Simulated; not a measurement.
# MgI2: a jump into a vacancy on the Mg sites, part 2 of 4

The task, for MgI2: estimate the barrier for vacancy migration on the Mg sites.

DFT PBE+D3(BJ), scalar-relativistic, plane waves, PAW.

## (4) The atom set half-way, relaxed in that symmetry

Input file input.yaml:

```yaml
crystal:
  lattice:
    - [0.0, 7.1432444434, 6.8341755616]
    - [0.0, -7.1432444434, 6.8341755616]
    - [8.2483082046, 0.0, -6.8341755616]
  atoms:
    - { symbol: Mg, position: [0.25, 0.25, 0.5] }
    - { symbol: Mg, position: [0.75, 0.75, 0.5] }
    - { symbol: Mg, position: [0.5, 1.0, 0.5] }
    - { symbol: Mg, position: [0.5, 0.5, 0.0] }
    - { symbol: Mg, position: [0.0, 0.0, 0.0] }
    - { symbol: Mg, position: [0.125, 0.625, 0.75] }
    - { symbol: Mg, position: [0.875, 0.375, 0.25] }
    - { symbol: I, position: [0.9189878779, 0.0856545446, 0.25] }
    - { symbol: I, position: [0.5439878779, 0.2106545446, 0.0] }
    - { symbol: I, position: [0.0439878779, 0.7106545446, 0.0] }
    - { symbol: I, position: [0.6689878779, 0.8356545446, 0.75] }
    - { symbol: I, position: [0.7939878779, 0.4606545446, 0.5] }
    - { symbol: I, position: [0.2939878779, 0.9606545446, 0.5] }
    - { symbol: I, position: [0.4189878779, 0.5856545446, 0.25] }
    - { symbol: I, position: [0.1689878779, 0.3356545446, 0.75] }
    - { symbol: I, position: [0.7060121221, 0.0393454554, 0.5] }
    - { symbol: I, position: [0.3310121221, 0.1643454554, 0.25] }
    - { symbol: I, position: [0.8310121221, 0.6643454554, 0.25] }
    - { symbol: I, position: [0.4560121221, 0.7893454554, 0.0] }
    - { symbol: I, position: [0.5810121221, 0.4143454554, 0.75] }
    - { symbol: I, position: [0.0810121221, 0.9143454554, 0.75] }
    - { symbol: I, position: [0.2060121221, 0.5393454554, 0.5] }
    - { symbol: I, position: [0.9560121221, 0.2893454554, 0.0] }
basis:
  ecutwfc: 420
kpoints:
  mp_grid: { grid: [2, 2, 2] }
hamiltonian:
  xc: pbe
  dispersion: d3bj
scf:
  occupations: { method: gaussian, width: 0.05 }
output:
  forces: true
  stress: true
  eigenvalues: true
  write_density: true
  write_potential: true
  elf: true
  volumetric_format: npy
relax:
  adjacent_minimum: "off"
  f_tol: 0.02
  max_steps: 60
  escape_saddle: false
```

The run is started by

```
$ dft run input.yaml --threads 4 --pin off --max-ram 9216MiB --backend cpu --events-out ev --progress --plain --runs-dir out
```

The program printed:

```text
Warning: output.stress: scf.convergence.dr2_threshold = 1e-7 eV (the SCF's general default) is looser than the 2.3e-9 eV advised for a printed stress (1e-10 eV for each atom of the cell: 23). What an SCF threshold leaves in a stress goes as its square root, and in the free energy as the threshold itself, and one threshold admits the most on a small cell: of the crystals measured, under no hybrid functional and no lock of the moments, on runs that ended without the residual-converged pass, on stresses that held no estimate of that error, the worst erred by over 100 MPa in a component at 1e-7 eV an atom and by under 5 at 1e-10. Every solve of this run answers to scf.convergence.dr2_threshold, and the tensor of one is reported: a single SCF on the reported geometry and on this run's grids (its basis.xc_grid and basis.ecutrho_ratio typed), with scf.convergence.dr2_threshold at 2.3e-9 eV or tighter, prints it and tightens no other solve. Else set scf.convergence.dr2_threshold to 2.3e-9 eV or tighter. The threshold is an SCF's pass mark: one that does not reach it within its budget of iterations ends unconverged, or closes short of it on a stop that the run arms, and scf.convergence.dr2_threshold's page says what that costs each kind of run
Warning: RAYON_NUM_THREADS=4 ignored (pool sized by the plan → 4); use --threads N
Engine: dft, aarch64-unknown-linux-gnu
Pseudopotentials: kind: paw
Pseudopotential: Mg, paw, valence charge 10, recommended cutoff 420 eV (normal), Mg.paw
Pseudopotential: I, paw, valence charge 17, recommended cutoff 420 eV (normal), I.paw
Functional definition: PBE
  parameter kappa = 0.804
  parameter beta = 0.06672455060314922
  exchange = pbe_x(kappa = kappa, mu = beta*pi^2/3)
  correlation = pbe_c(beta = beta)
Crystal: 23 atoms, lattice volume = 805.335 Å³
Basis set: ecut = 420 eV, 15719 PW (Γ), exchange–correlation on 144×144×144 points (8 copies of the dense FFT grid, shifted against one another)
Bands: 206, of which v1, the nominal top of the filled ones, is band 171 counted from 1 (170 counted from 0)
Symmetry: 4 space group operations
Space group: C2/m (ITA 12), of the structure as read, at distance tolerance 9.3e-5 Å
k-points: 6 of 8
Non-local potential: Mg, projectors of the file, l = 0: 3, l = 1: 2, l = 2: 1
Non-local potential: I, projectors of the file, l = 0: 2, l = 1: 2, l = 2: 2, l = 3: 2
PAW form: soft (Blöchl's): semilocal exchange-correlation on the pseudo side does not see the compensation charge
PAW one-centre angular grid: Mg, 110 points (default); XC on 64 Gauss nodes
PAW one-centre angular grid: I, 590 points (default); XC on 64 Gauss nodes
Initial density: superposition of atomic densities (neutral atoms: chi_scale 0, normalization atom), corrected by the library's trained network
Initial wavefunctions: pseudopotential atomic-orbital guess
Functional: x = pbe(κ = 0.804, μ = 0.2195149727645171), c = pbe(β = 0.06672455060314922)
SCF iter   1: F=—  HF=-133695.308701 eV  |F-HF|=—  |Δ(HF+E_count)|=         —  Δρ=2.77e-3  dr2=2.14e-1  ethr=1.77e-3  ⟨swp⟩=7.5  Hψ=5195  notcnv=0  defer=128
preconditioner: auto → LDOS  [metal: Δε(μ)=0.018 eV  Ē_g=9.996 eV  σ=0.050 eV  W_gap=0.20  n_scr=174 (ndim 8)  ℏωp=14.7 eV  f_vac=0.085  D(μ)=27.27/eV (n_scr^D=202)  β→1.0]
SCF iter   2: F=—  HF=-133695.283598 eV  |F-HF|=—  |Δ(HF+E_count)|=   2.51e-2  Δρ=1.71e-3  dr2=9.17e-2  ethr=6.25e-5  ⟨swp⟩=2.0  Hψ=1603  notcnv=0  defer=161
SCF iter   3: F=—  HF=-133695.275179 eV  |F-HF|=—  |Δ(HF+E_count)|=   8.42e-3  Δρ=1.60e-3  dr2=4.86e-2  ethr=2.68e-5  ⟨swp⟩=2.0  Hψ=2108  notcnv=0  defer=161
SCF iter   4: F=—  HF=-133695.266095 eV  |F-HF|=—  |Δ(HF+E_count)|=   9.08e-3  Δρ=7.56e-4  dr2=1.61e-2  ethr=1.42e-5  ⟨swp⟩=2.0  Hψ=2101  notcnv=0  defer=161
SCF iter   5: F=—  HF=-133695.263701 eV  |F-HF|=—  |Δ(HF+E_count)|=   2.39e-3  Δρ=3.84e-4  dr2=5.09e-3  ethr=4.71e-6  ⟨swp⟩=2.0  Hψ=2055  notcnv=0  defer=161
SCF iter   6: F=—  HF=-133695.262822 eV  |F-HF|=—  |Δ(HF+E_count)|=   8.79e-4  Δρ=2.30e-4  dr2=1.33e-3  ethr=1.49e-6  ⟨swp⟩=2.0  Hψ=1386  notcnv=0  defer=161
SCF iter   7: F=—  HF=-133695.262615 eV  |F-HF|=—  |Δ(HF+E_count)|=   2.08e-4  Δρ=1.19e-4  dr2=3.71e-4  ethr=3.88e-7  ⟨swp⟩=2.0  Hψ=2019  notcnv=0  defer=161
SCF iter   8: F=—  HF=-133695.262563 eV  |F-HF|=—  |Δ(HF+E_count)|=   5.23e-5  Δρ=5.33e-5  dr2=8.28e-5  ethr=1.09e-7  ⟨swp⟩=2.0  Hψ=1890  notcnv=0  defer=161
SCF iter   9: F=—  HF=-133695.262548 eV  |F-HF|=—  |Δ(HF+E_count)|=   1.45e-5  Δρ=3.06e-5  dr2=1.87e-5  ethr=2.42e-8  ⟨swp⟩=2.0  Hψ=1845  notcnv=0  defer=161
SCF iter  10: F=-133695.262541 eV  HF=-133695.262544 eV  |F-HF|=2.55e-6  |Δ(HF+E_count)|=   4.53e-6  Δρ=1.24e-5  dr2=3.55e-6  ethr=2.92e-9  ⟨swp⟩=22.2  Hψ=13937  notcnv=0
SCF 1 converged in 10 iterations: F = -133695.262541 eV  dr2 = 3.55e-6
relax step   1: F+E_penalty+E_count = -133695.26254099 eV  Δ(F+E_penalty+E_count) = +0.000e0 eV  max|allowed force component| = 9.079e0 eV/Å  Δτ_max = 0.0000 Å  (10 SCF iters, dr2 threshold 1.00e-5 eV, accepted)
[... from here on, the SCF cycles and remarks between the steps are left out ...]
relax step   2: F+E_penalty+E_count = -133698.23928271 eV  Δ(F+E_penalty+E_count) = -2.977e0 eV  max|allowed force component| = 3.969e0 eV/Å  Δτ_max = 0.1950 Å  (6 SCF iters, dr2 threshold 1.00e-4 eV, accepted)
relax step   3: F+E_penalty+E_count = -133699.39579750 eV  Δ(F+E_penalty+E_count) = -1.157e0 eV  max|allowed force component| = 1.517e0 eV/Å  Δτ_max = 0.1716 Å  (7 SCF iters, dr2 threshold 1.00e-4 eV, accepted)
relax step   4: F+E_penalty+E_count = -133699.80688680 eV  Δ(F+E_penalty+E_count) = -4.111e-1 eV  max|allowed force component| = 1.320e-1 eV/Å  Δτ_max = 0.1973 Å  (8 SCF iters, dr2 threshold 1.00e-4 eV, accepted)
relax step   5: F+E_penalty+E_count = -133699.92382637 eV  Δ(F+E_penalty+E_count) = -1.169e-1 eV  max|allowed force component| = 5.374e-2 eV/Å  Δτ_max = 0.2000 Å  (11 SCF iters, dr2 threshold 1.09e-6 eV, accepted)
relax step   6: F+E_penalty+E_count = -133699.92283708 eV  Δ(F+E_penalty+E_count) = +9.893e-4 eV  max|allowed force component| = 6.565e-2 eV/Å  Δτ_max = 0.0823 Å  (11 SCF iters, rejected (line search))
relax step   7: F+E_penalty+E_count = -133699.93738306 eV  Δ(F+E_penalty+E_count) = -1.356e-2 eV  max|allowed force component| = 1.024e-2 eV/Å  Δτ_max = 0.0411 Å  (11 SCF iters, accepted)
relax step   8: F+E_penalty+E_count = -133699.93708195 eV  Δ(F+E_penalty+E_count) = +3.011e-4 eV  max|allowed force component| = 3.286e-2 eV/Å  Δτ_max = 0.0257 Å  (10 SCF iters, rejected (line search))
relax step   9: F+E_penalty+E_count = -133699.93809272 eV  Δ(F+E_penalty+E_count) = -7.097e-4 eV  max|allowed force component| = 2.380e-3 eV/Å  Δτ_max = 0.0124 Å  (9 SCF iters, accepted)
SCF converged after 9 iterations
Free energy (F): -133699.938093 eV
Harris-Foulkes:  -133699.938093 eV  (|F-HF|=4.55e-8)
Internal energy: -133699.905967 eV  (E = F + TS)
E sigma→0 (E₀):  -133699.922030 eV
Entropy (-TS):   -0.032126 eV (-1.397 meV/atom)
Fermi energy:    4.861110 eV
--- Per-component energies (eV) ---
  E_band       = -8676.541884
  E_kinetic    = 3554.686776
  E_local      = -44873.439577  (includes V_loc(G=0)·N_el)
  E_nonlocal   = -783.949269
  E_hartree    = 21307.829587
  E_xc         = -2251.452289
  E_vxc        = -2318.724643  (∫ρ·V_xc dr)
  E_paw        = -79111.692503  (= ΣΔE_a)
  E_vpaw       = -6870.773417  (= ΣTr[D̂ρ^β])
  E_aug_tail   = -0.000192  (compensation charges beyond the density's cutoff)
  E_ewald      = -31534.829508
  E_disp       = -7.058992  (pairwise vdW)
  E_smearing   = -0.032126  (= −TS)
  E_closure    = 0.000000  (closes the sum)
  Σ components = -133699.938093   (vs F -133699.938093, Δ=0.00e0)
--- Forces (eV/Å), atoms counted from 1 ---
  atom   1  Mg     0.00000000     0.00194856    -0.00185945
  atom   2  Mg     0.00000000    -0.00194856     0.00185945
  atom   3  Mg     0.00000000     0.00000000     0.00000000
  atom   4  Mg    -0.00000000    -0.00000000    -0.00000000
  atom   5  Mg     0.00000000     0.00000000     0.00000000
  atom   6  Mg     0.00042749     0.00000000     0.00000000
  atom   7  Mg    -0.00042749     0.00000000     0.00000000
  atom   8  I      0.00119562     0.00052865    -0.00237971
  atom   9  I     -0.00035749     0.00092610    -0.00024447
  atom  10  I      0.00035749     0.00092610    -0.00024447
  atom  11  I      0.00137493    -0.00048066    -0.00011232
  atom  12  I      0.00000000     0.00232889     0.00085776
  atom  13  I      0.00000000    -0.00164574    -0.00001629
  atom  14  I     -0.00137493    -0.00048066    -0.00011232
  atom  15  I     -0.00119562     0.00052865    -0.00237971
  atom  16  I      0.00000000     0.00164574     0.00001629
  atom  17  I     -0.00137493     0.00048066     0.00011232
  atom  18  I      0.00119562    -0.00052865     0.00237971
  atom  19  I      0.00035749    -0.00092610     0.00024447
  atom  20  I      0.00137493     0.00048066     0.00011232
  atom  21  I     -0.00119562    -0.00052865     0.00237971
  atom  22  I      0.00000000    -0.00232889    -0.00085776
  atom  23  I     -0.00035749    -0.00092610     0.00024447
  max |Σ_I F_I| component: 6.51e-19 eV/Å
--- Stress (GPa, compression-positive) ---
       -0.621298       0.000000       0.000000
        0.000000      -0.031913       0.197009
        0.000000       0.197009       0.304514
  P = ⅓ Tr σ = -0.1162 GPa (-1.162 kbar)
--- Band table (eV; the first three rows and the last of 6) ---
  k-point 0: bands = ["-70.5895", "-70.4407", "-70.4407", "-70.3851", "-70.3851", "-70.3818", "-70.3818", "-39.0363", "-39.0361", "-39.0361", "-39.0360", "-39.0318", "-39.0318", "-39.0318", "-39.0317", "-39.0303", "-39.0303", "-39.0303", "-39.0302", "-39.0190", "-39.0190", "-39.0189", "-39.0188", "-39.0167", "-39.0167", "-39.0167", "-39.0167", "-38.9867", "-38.9867", "-38.9835", "-38.9835", "-38.9706", "-38.9706", "-38.9553", "-38.9551", "-38.9524", "-38.9523", "-38.9011", "-38.8997", "-38.8964", "-38.8963", "-38.8955", "-38.8954", "-38.8926", "-38.8925", "-38.8921", "-38.8920", "-38.8888", "-38.8887", "-38.8764", "-38.8763", "-38.8641", "-38.8641", "-38.8638", "-38.8637", "-38.8475", "-38.8475", "-38.8472", "-38.8472", "-38.8315", "-38.8315", "-38.8315", "-38.8314", "-38.8289", "-38.8289", "-38.8289", "-38.8288", "-38.7630", "-38.7630", "-38.7630", "-38.7629", "-38.7617", "-38.7617", "-38.7616", "-38.7616", "-38.7471", "-38.7471", "-38.7471", "-38.7471", "-38.7322", "-38.7321", "-38.7321", "-38.7320", "-38.7300", "-38.7300", "-38.7300", "-38.7300", "-37.3642", "-37.3583", "-37.3069", "-37.1965", "-37.1965", "-37.1955", "-37.1955", "-37.1898", "-37.1898", "-37.1491", "-37.1491", "-37.1435", "-37.1432", "-37.1385", "-37.1381", "-37.1381", "-37.1377", "-37.1334", "-37.1333", "-37.1183", "-37.1183", "-7.3367", "-6.8096", "-6.7836", "-6.7724", "-6.6837", "-6.6615", "-6.5875", "-6.5873", "-6.5122", "-6.4801", "-6.4428", "-6.3802", "-6.3287", "-6.2952", "-6.2240", "-6.1886", "1.0745", "1.1709", "1.4387", "1.5041", "1.5598", "1.6287", "1.6562", "2.0470", "2.0837", "2.1777", "2.1851", "2.3265", "2.3856", "2.4464", "2.4855", "2.5672", "2.7024", "3.0154", "3.1418", "3.2882", "3.2975", "3.3333", "3.3423", "3.4989", "3.5371", "3.5544", "3.6131", "3.6477", "3.7679", "3.7835", "3.9289", "3.9294", "3.9418", "4.0044", "4.0095", "4.0822", "4.1845", "4.2097", "4.2550", "4.2758", "4.4314", "4.4949", "4.5991", "4.6745", "4.7228", "4.7500", "4.9256", "5.1111", "8.2689", "8.5903", "8.8453", "9.1008", "9.1058", "9.2928", "9.4928", "9.5435", "10.2317", "10.3542", "10.4827", "10.6152", "10.6216", "10.6511", "10.7091", "11.0607", "11.3221", "11.4532", "11.5683", "11.5789", "11.6005", "11.7159", "11.7971", "11.8841", "11.8898", "11.9151", "11.9916", "12.0263", "12.0485", "12.1434", "12.1672", "12.3057", "12.4379", "12.4413"]
[... 3 lines left out ...]
--- Relaxed structure (9 steps of the walk, 7 accepted, 0 SCFs on fresh bases) ---
  F+E_penalty+E_count = -133699.93809272 eV   max|allowed force component| = 2.380e-3 eV/Å
  atoms:
    - { symbol: Mg, position: [0.23806213311720845, 0.24231492269080246, 0.5] }
    - { symbol: Mg, position: [0.7619378668827916, 0.7576850773091977, 0.5] }
    - { symbol: Mg, position: [0.5000000000000001, 1.0, 0.5] }
    - { symbol: Mg, position: [0.5, 0.5, -3.2004097426980144e-20] }
    - { symbol: Mg, position: [3.7781938289363236e-19, -3.0222134138428727e-19, -3.20040974269794e-20] }
    - { symbol: Mg, position: [0.1307955261196539, 0.6307955261196538, 0.7615910522393079] }
    - { symbol: Mg, position: [0.8692044738803462, 0.36920447388034616, 0.23840894776069227] }
    - { symbol: I, position: [0.9073260863541355, 0.08429073651898727, 0.23865409249070893] }
    - { symbol: I, position: [0.5343510563582764, 0.22404672757015884, 0.018349134348228824] }
    - { symbol: I, position: [0.016001922010047576, 0.70569759322193, -0.018349134348228824] }
    - { symbol: I, position: [0.6596840844969436, 0.8736029971896913, 0.7347524494110054] }
    - { symbol: I, position: [0.7913324005496583, 0.4695249230467843, 0.5] }
    - { symbol: I, position: [0.231009972773975, 0.9489509587916722, 0.5] }
    - { symbol: I, position: [0.42493163508593823, 0.638850547778686, 0.26524755058899463] }
    - { symbol: I, position: [0.1686719938634264, 0.34563664402827826, 0.7613459075092912] }
    - { symbol: I, position: [0.768990027226025, 0.05104904120832773, 0.5] }
    - { symbol: I, position: [0.34031591550305645, 0.12639700281030875, 0.26524755058899463] }
    - { symbol: I, position: [0.8313280061365736, 0.6543633559717219, 0.23865409249070893] }
    - { symbol: I, position: [0.4656489436417236, 0.7759532724298412, -0.018349134348228824] }
    - { symbol: I, position: [0.5750683649140618, 0.3611494522213141, 0.7347524494110054] }
    - { symbol: I, position: [0.09267391364586477, 0.9157092634810128, 0.7613459075092912] }
    - { symbol: I, position: [0.20866759945034175, 0.5304750769532157, 0.5] }
    - { symbol: I, position: [0.9839980779899525, 0.2943024067780702, 0.018349134348228824] }
```

Wall time 4.2 min (4 threads of Arm Neoverse V1, shared host); peak memory 3.3 GiB.

Relaxation path:

| step | E - E(step 1) (eV/cell) | largest force component (eV/Å) |
| --- | --- | --- |
| 1 | 0.0000 | 9.0787 |
| 2 | -2.9767 | 3.9688 |
| 3 | -4.1333 | 1.5172 |
| 4 | -4.5443 | 0.1320 |
| 5 | -4.6613 | 0.0537 |
| 6 | -4.6603 | 0.0657 |
| 7 | -4.6748 | 0.0102 |
| 8 | -4.6745 | 0.0329 |
| 9 | -4.6756 | 0.0024 |

Step 1 is the start. Steps 6, 8 were tried and not accepted.

Density in a lattice plane of the grid's cell (edges 9.89 and 9.89 Å, at 0.500 of the third edge), which holds Mg and I.

Ten even steps from '0' (0.01 e/Å³) to '9' (31.42 e/Å³):
```
000014510000100000000000
000001100000000000000000
000000000000000000000000
000000000000000000210000
000000000000000001740000
000000000000000000000000
000000000000000000000000
000000000000000000000000
000025200000000000000000
000024200000000000242000
000000000000000000252000
000000000000000000000000
000000000000000000000000
000000000000000000000000
000004710000000000000000
000001200000000000000000
000000000000000000000000
000000000000000000110000
000000000000100001541000
000001100002920000110000
```
Columns run along the first of these edges and rows up along the second, over one cell in 24 and 20 even steps from the bottom left corner. Atoms in the plane (fractional): Mg at (0.24, 0.24), Mg at (0.76, 0.76), Mg at (0.50, 0.00), I at (0.79, 0.47), I at (0.23, 0.95), I at (0.77, 0.05), I at (0.21, 0.53).

ELF in the same plane.

Ten even steps from ' ' (0.00) to '@' (0.82):
```
  ..%%%%**----++%%@@..--==--  ++%%%%%%%%@@##--  
  ..**%%##====##%%%%--      ..::==##@@@@##::    
    ::%%%%%%%%%%%%==..  ..........              
      ::**%%##**--      ........  ::++++..  ..  
                          ......  ==--==::  ..  
      ..--====::            ....  ..==--        
    --##%%%%@@@@**..            ....::--==::    
  --%%%%##**##%%@@++            ==%%@@@@@@##--  
  ++%%##------##@@##..        --%%%%##########::
..==%%##--..==##@@##..      ..##@@##==..--##%%==
  ::##########%%%%--        ..##@@##------##%%++
    --##@@@@@@%%==            ++@@%%##**##%%%%--
      ::==--::....            ..**@@@@%%%%##--  
          --==..  ....            ::====--..    
    ..  ::==--==  ......                        
    ..  ..++++::  ........      --**##%%**::    
                ..........  ..==%%%%%%%%%%%%::  
      ::##@@@@##==::..      --%%%%##====##%%**..
    --##@@%%%%%%%%++  --==--..@@%%++----**%%%%..
  ..##%%##====**%%##..==::==..##%%**====##%%##..
```
Columns run along the first of these edges and rows up along the second, over one cell in 24 and 20 even steps from the bottom left corner. Atoms in the plane (fractional): Mg at (0.24, 0.24), Mg at (0.76, 0.76), Mg at (0.50, 0.00), I at (0.79, 0.47), I at (0.23, 0.95), I at (0.77, 0.05), I at (0.21, 0.53).

Both are smooth fields of the valence electrons: close to the nuclei they are not physical.

The highest ELF values outside the cores: 0.83 on the I–Mg line, 1.4 Å from I; 0.82 beside I, off the lines to its neighbours, 1.4 Å from I.

## (5) Changing settings: n_extra_bands 4, accuracy medium

Input file input.yaml:

```yaml
crystal:
  lattice:
    - [0.0, 7.1432444434, 6.8341755616]
    - [0.0, -7.1432444434, 6.8341755616]
    - [8.2483082046, 0.0, -6.8341755616]
  atoms:
    - { symbol: Mg, position: [0.2380621331, 0.2423149227, 0.5] }
    - { symbol: Mg, position: [0.7619378669, 0.7576850773, 0.5] }
    - { symbol: Mg, position: [0.5, 1.0, 0.5] }
    - { symbol: Mg, position: [0.5, 0.5, 0.0] }
    - { symbol: Mg, position: [0.0, 0.0, 0.0] }
    - { symbol: Mg, position: [0.1307955261, 0.6307955261, 0.7615910522] }
    - { symbol: Mg, position: [0.8692044739, 0.3692044739, 0.2384089478] }
    - { symbol: I, position: [0.9073260864, 0.0842907365, 0.2386540925] }
    - { symbol: I, position: [0.5343510564, 0.2240467276, 0.0183491343] }
    - { symbol: I, position: [0.016001922, 0.7056975932, -0.0183491343] }
    - { symbol: I, position: [0.6596840845, 0.8736029972, 0.7347524494] }
    - { symbol: I, position: [0.7913324005, 0.469524923, 0.5] }
    - { symbol: I, position: [0.2310099728, 0.9489509588, 0.5] }
    - { symbol: I, position: [0.4249316351, 0.6388505478, 0.2652475506] }
    - { symbol: I, position: [0.1686719939, 0.345636644, 0.7613459075] }
    - { symbol: I, position: [0.7689900272, 0.0510490412, 0.5] }
    - { symbol: I, position: [0.3403159155, 0.1263970028, 0.2652475506] }
    - { symbol: I, position: [0.8313280061, 0.654363356, 0.2386540925] }
    - { symbol: I, position: [0.4656489436, 0.7759532724, -0.0183491343] }
    - { symbol: I, position: [0.5750683649, 0.3611494522, 0.7347524494] }
    - { symbol: I, position: [0.0926739136, 0.9157092635, 0.7613459075] }
    - { symbol: I, position: [0.2086675995, 0.530475077, 0.5] }
    - { symbol: I, position: [0.983998078, 0.2943024068, 0.0183491343] }
basis:
  ecutwfc: 420
kpoints:
  mp_grid: { grid: [2, 2, 2] }
hamiltonian:
  xc: pbe
  dispersion: d3bj
scf:
  occupations: { method: gaussian, width: 0.05 }
  n_extra_bands: 4
output:
  forces: true
  eigenvalues: true
  stress: true
accuracy: medium
```

The run is started by

```
$ dft run input.yaml --threads 4 --pin off --max-ram 9216MiB --backend cpu --events-out ev --progress --plain --runs-dir out
```

The program printed (excerpt; [...] marks lines left out):

```text
Warning: RAYON_NUM_THREADS=4 ignored (pool sized by the plan → 4); use --threads N
scf.n_extra_bands = 4 over 171 filled bands (N_el = 342.0): the run solves 175 bands
[...]
[... 4 set-up lines as earlier in the session ...]
[...]
Crystal: 23 atoms, lattice volume = 805.335 Å³
[...]
  atom   5  Mg    -0.00000000     0.00000000     0.00000000
  atom   6  Mg     0.00044712     0.00000000     0.00000000
  atom   7  Mg    -0.00044712     0.00000000     0.00000000
  atom   8  I      0.00119588     0.00051431    -0.00237644
[...]
--- Stress (GPa, compression-positive) ---
       -0.621331       0.000000       0.000000
        0.000000      -0.031911       0.197021
        0.000000       0.197021       0.304488
  P = ⅓ Tr σ = -0.1163 GPa (-1.163 kbar)
--- Band table (eV; the first three rows and the last of 6) ---
[...]
```

Wall time 20 s (4 threads of Arm Neoverse V1, shared host); peak memory 3.2 GiB.

| run | ending | energy change | pressure (GPa) | gap (eV) | force (eV/Å) | cycles | time |
| --- | --- | --- | --- | --- | --- | --- | --- |
| step 4 | converged | 0 | -0.1 | 0.00 | 0.00 | - | 4.2 min |
| variant | converged | 0.0 meV/atom | -0.1 | 0.00 | 0.00 | 12 | 20 s |

The changed input (band count and accuracy level) leaves the energy the same to the digits printed.

(Part 2 of 4 ends here.)
